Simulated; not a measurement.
Program: an electronic-structure code.

input.yaml

```yaml
accuracy: low
crystal:
  lattice:
    - [6.68317, 0.0, 0.0]
    - [0.0, 9.98486, 0.0]
    - [0.0, 0.0, 10.42522]
  atoms:
    - { symbol: Na, position: [0.44534007, 0.09615345, 0.43834356] }
    - { symbol: Na, position: [0.48013814, 0.59147566, 0.07000675] }
    - { symbol: Na, position: [0.67979024, 0.52820862, 0.58368958] }
    - { symbol: Al, position: [0.62686799, 0.23888845, 0.80962813] }
    - { symbol: Al, position: [0.94362018, 0.7443527, 0.26866611] }
    - { symbol: Al, position: [0.34218459, 0.75471765, 0.71786279] }
    - { symbol: Al, position: [0.07843888, 0.2506374, 0.23388732] }
    - { symbol: Cl, position: [0.75843639, 0.07523001, 0.90705401] }
    - { symbol: Cl, position: [0.81112857, 0.90952304, 0.37148419] }
    - { symbol: Cl, position: [0.26640699, 0.55193949, 0.62744124] }
    - { symbol: Cl, position: [0.22834759, 0.3827819, 0.0717517] }
    - { symbol: Cl, position: [0.68616471, 0.4453125, 0.86217375] }
    - { symbol: Cl, position: [0.91645478, 0.5529719, 0.36552264] }
    - { symbol: Cl, position: [0.25166676, 0.90544901, 0.59479732] }
    - { symbol: Cl, position: [0.18883023, 0.04640067, 0.17888168] }
    - { symbol: Cl, position: [0.72564629, 0.22926329, 0.59662418] }
    - { symbol: Cl, position: [0.86447945, 0.74644298, 0.07127658] }
    - { symbol: Cl, position: [0.2764576, 0.77185597, 0.92035665] }
    - { symbol: Cl, position: [0.23682911, 0.32417673, 0.41229904] }
    - { symbol: Cl, position: [0.29863491, 0.22178781, 0.79618103] }
    - { symbol: Cl, position: [0.26805554, 0.75124827, 0.27415872] }
    - { symbol: Cl, position: [0.67442494, 0.75688991, 0.7038773] }
    - { symbol: Cl, position: [0.77108763, 0.22114875, 0.2444073] }
total_charge: -1
basis:
  ecutwfc: 420.0
kpoints:
  mp_grid: { grid: [1, 1, 1] }
hamiltonian:
  xc: pbe
scf:
  occupations: { method: fermi_dirac, width: 0.05 }
  lower_state_search: "off"
  max_iter: 93
md:
  timestep: -0.5
  n_steps: 25
  ensemble: nvt_langevin
  temperature: 650.0
  initial_velocities: maxwell_boltzmann
  seed: 52513
  friction: 0.05
```

Command:

```bash
$ dft run input.yaml --threads 1 --pin off --max-ram 3072MiB --backend cpu --events-out ev --progress --plain --runs-dir out
```

Problem. What happens when this is run?

Solution. The input was rejected before any iteration.

```
Error: invalid value for `md.timestep`: must be finite and > 0; got -0.5 fs
```

The PBE dynamics run behind this (23 atoms in its input) lasted 0.03 s of wall time on one thread of Arm Neoverse V1. The host was shared, and the program was a development build.
